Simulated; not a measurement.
# GePH₅ (singlet): inputs that go wrong at a displaced geometry (v1)

3 inputs are run for GePH₅ (singlet) as typed; the log has to tell whether the result can be used and what must change.

Method: the settings change from run to run; program: unnamed code, Gaussian basis.

12 further runs of the same task are left out: 6 that didn't finish, 6 set aside as unsound or not needed.

**1. The geometry**

The geometry is a PBE0/def2-TZVP stationary point (not a proven minimum) with its atoms shifted at random (size 0.040 Å). No spin-orbit coupling is included. The filled d shell of Ge may be among the frozen orbitals whatever the setting's name suggests; the logs give the count.

7 atoms, charge 0, spin multiplicity 1.

Atoms are counted from 1 here; the program's logs count them from 0.

Bond lengths: Ge1–P2 2.334 Å, Ge1–H3 1.508 Å, Ge1–H4 1.487 Å, Ge1–H5 1.607 Å, P2–H6 1.447 Å, P2–H7 1.461 Å. Angles: P2–Ge1–H3 105.9°, P2–Ge1–H4 108.3°, P2–Ge1–H5 109.4°, H3–Ge1–H4 109.2°, H3–Ge1–H5 113.8°, H4–Ge1–H5 109.9°, Ge1–P2–H6 95.0°, Ge1–P2–H7 94.2°, H6–P2–H7 94.0°.

**2. Attempt 1**

File in.yaml:

```yaml
crystal:
  periodic: [false, false, false]
  atoms:
    - {symbol: Ge, position_ang: [-0.017962, 0.004133, 0.697573]}
    - {symbol: P, position_ang: [0.103792, -0.012010, -1.632778]}
    - {symbol: H, position_ang: [0.756714, -1.203954, 1.161131]}
    - {symbol: H, position_ang: [0.653936, 1.235742, 1.190933]}
    - {symbol: H, position_ang: [-1.559555, 0.000665, 1.152562]}
    - {symbol: H, position_ang: [-0.895954, -1.043683, -1.804876]}
    - {symbol: H, position_ang: [-0.850200, 1.082447, -1.797366]}
basis:
  gaussian: {orbitals: cc-pVDZ, fitting: {mean_field: def2-universal-jkfit}}
hamiltonian: {xc: pbe0}
correlation: {method: sc_nevpt2, electrons: outside_noble_gas, active_space: {window: {electrons: 2, orbitals: 2}}}
scf: {lower_state_search: off}
```

Run with:

```bash
$ dft run in.yaml --threads 1 --pin off --events-out ev --progress --plain --max-ram 2393MiB
```

Output:

```text
Error: invalid value for `correlation.active_space`: it starts from restricted Hartree–Fock orbitals; set hamiltonian.xc: hf without magnetization.spin_polarized
```

It took 0.03 s on 1 thread of Intel Xeon at 2.50GHz, shared host.

Diagnosis: The run was refused. An active space is asked on a functional's orbitals. Fix: start from Hartree-Fock.

**3. Attempt 2**

File in.yaml:

```yaml
crystal:
  periodic: [false, false, false]
  atoms:
    - {symbol: Ge, position_ang: [-0.017962, 0.004133, 0.697573]}
    - {symbol: P, position_ang: [0.103792, -0.012010, -1.632778]}
    - {symbol: H, position_ang: [0.756714, -1.203954, 1.161131]}
    - {symbol: H, position_ang: [0.653936, 1.235742, 1.190933]}
    - {symbol: H, position_ang: [-1.559555, 0.000665, 1.152562]}
    - {symbol: H, position_ang: [-0.895954, -1.043683, -1.804876]}
    - {symbol: H, position_ang: [-0.850200, 1.082447, -1.797366]}
basis:
  gaussian: {orbitals: 6-31G}
magnetization: {spin_polarized: false}
correlation: {method: mp2, frozen_orbitals: {Ge: 0}}
output: {forces: true}
```

The command is unchanged.

Output:

```text
Functional definition: HF
  name "HF"
  cite "Fock, Z. Phys. 61, 126 (1930) doi:10.1007/BF01340294"
  parent pbe
  exchange = exact_x
  correlation = 0
Error: "frozen_orbitals" has no count for P
```

It took 0.13 s on 1 thread of Intel Xeon at 2.50GHz, shared host.

What is wrong: The run was refused. The frozen-orbital counts are incomplete or too large. Cure: leave frozen_orbitals out, or give each element a count that its core has.

**4. Attempt 3**

File in.yaml:

```yaml
crystal:
  periodic: [false, false, false]
  atoms:
    - {symbol: Ge, position_ang: [-0.009505, 0.002187, 0.369156]}
    - {symbol: P, position_ang: [0.054927, -0.006356, -0.864066]}
    - {symbol: H, position_ang: [0.400453, -0.637132, 0.614471]}
    - {symbol: H, position_ang: [0.346063, 0.653955, 0.630242]}
    - {symbol: H, position_ang: [-0.825317, 0.000352, 0.609936]}
    - {symbol: H, position_ang: [-0.474139, -0.552317, -0.955140]}
    - {symbol: H, position_ang: [-0.449926, 0.572831, -0.951166]}
basis:
  gaussian: {orbitals: cc-pVDZ}
magnetization: {spin_polarized: false}
correlation: {method: bccd_t, electrons: outside_noble_gas}
accuracy: high
```

The command is unchanged.

Output, cut to the lines that bear on the results:

```text
Functional definition: HF
  name "HF"
  cite "Fock, Z. Phys. 61, 126 (1930) doi:10.1007/BF01340294"
  parent pbe
[...]
1572 factors; integrals over basis functions are off by at most 4.4e-9 eV
[...]
mean field -65693.65843330 eV, -2414.1974186626 hartree, gradient 2.8e-8 eV, S^2 0.000000; 0 other end points of the search recorded, 0 dependent functions left out
19 core orbitals not correlated: weight in the atoms' cores, before any rotation towards them, 0.992 or more for the frozen orbitals, at most 0.005 for the correlated occupied ones
reference -65693.65843330 eV, -2414.1974186626 hartree; 7, 7 occupied and 44, 44 virtual orbitals, 1572 factors
second order -6.91396836 eV of doubles, -0.00000000 eV of singles
cycle   1  -7.60584584 eV  change   -6.9e-1 eV  update   5.2e-2
[...]
cycle  20  -7.80204409 eV  change  -4.1e-10 eV  update  5.7e-10
perturbative correction -0.19624824 eV, -0.0072119897 hartree
Total energy: -65701.65672562 eV, -2414.4913504842 hartree
```

Wall time 15 s (1 thread of Intel Xeon at 2.50GHz, shared host); peak memory 0.28 GiB.

What is wrong: The run converged, which proves nothing about the input. The coordinates are scaled by the bohr-ångström factor. The shortest distance is 0.77 Å, against 1.45 Å in the geometry of step 1. Its energy belongs to another geometry. To mend it, restore the coordinates in ångström.

**5. Summary**

```tsv
attempt	level	ended	cause	time
1	NEVPT2(2,2)/cc-pVDZ	refused	an active space is asked on a functional's orbitals	0.03 s
2	MP2 on RHF/6-31G	refused	the frozen-orbital counts are incomplete or too large	0.13 s
3	BCCD(T) on RHF/cc-pVDZ	converged	the coordinates are scaled by the bohr-ångström factor	15 s
```

2 refused, 1 converged. The input that converges on a wrong geometry or spin is the dangerous one: no error points at it, so geometry and ⟨S²⟩ have to be checked.
